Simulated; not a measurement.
# I³⁺ in [Kr] 4d10 5s2 5p2: an all-electron calculation

What are the levels of the iodine ion I3+, how large are its shells, and how does its energy divide?

Method: scalar-relativistic Kohn-Sham, B86b exchange with PBE correlation, spin-polarised, spherical densities, finite nucleus; open shells are filled with parallel spins first. Code: a radial shooting solver on a logarithmic mesh, Libxc functionals.

## Step 1: Starting point

| Property | Result |
| --- | --- |
| element | iodine (Z = 53) |
| charge | +3 |
| electrons | 50 |
| configuration | [Kr] 4d10 5s2 5p2 |
| nuclear rms radius | 4.75 fm |

Outer shells as boxes (Hund's rule):

I³⁺
```
[Kr] core
4d [↑↓][↑↓][↑↓][↑↓][↑↓]
5s [↑↓]
5p [↑ ][↑ ][  ]
```

## Step 2: Self-consistent calculation

The run's settings:

```text
Z 53
configuration [Kr] 4d10 5s2 5p2
relativity scalar-relativistic
functional b86_mgc,pbe
spin polarised
nucleus finite rms 4.75 fm
c 137.035999084
```

**Question.** What will this run give?

As calculated:

```
                        quantity                   value
                    total energy     -7114.74935 hartree
exchange-correlation share of it                  2.54 %
                            −T/E                  1.0496
          highest occupied level       5p up, -35.168 eV
    most extended occupied level  5p up, <r> = 2.11 bohr
 radius at density 0.001 e/bohr³               3.64 bohr
    maxima of the radial density                       4
         ionisation energy, NIST         40.36 (exp.) eV
```

5 principal shells are occupied and 4 maxima appear in the radial density; where shells overlap, one shows as a shoulder or not at all. −T/E is 1.050: with relativity the kinetic term as defined here no longer equals −E. The top level binds by 35.168 eV, 87 % of the NIST ionisation energy of 40.36 eV; the potential of a semilocal functional falls off too fast, so its top eigenvalue is too shallow. Open shells are spherical and high-spin; term and fine-structure splittings are not resolved. Spin-orbit splitting is averaged out at the scalar-relativistic level.

**Sources of the measured values.**

NIST reports: ionisation energy of I³⁺ 40.357 ± 0.025 eV.

Timing: the run behind this took 0.23 s of wall time on one thread (processor not recorded).
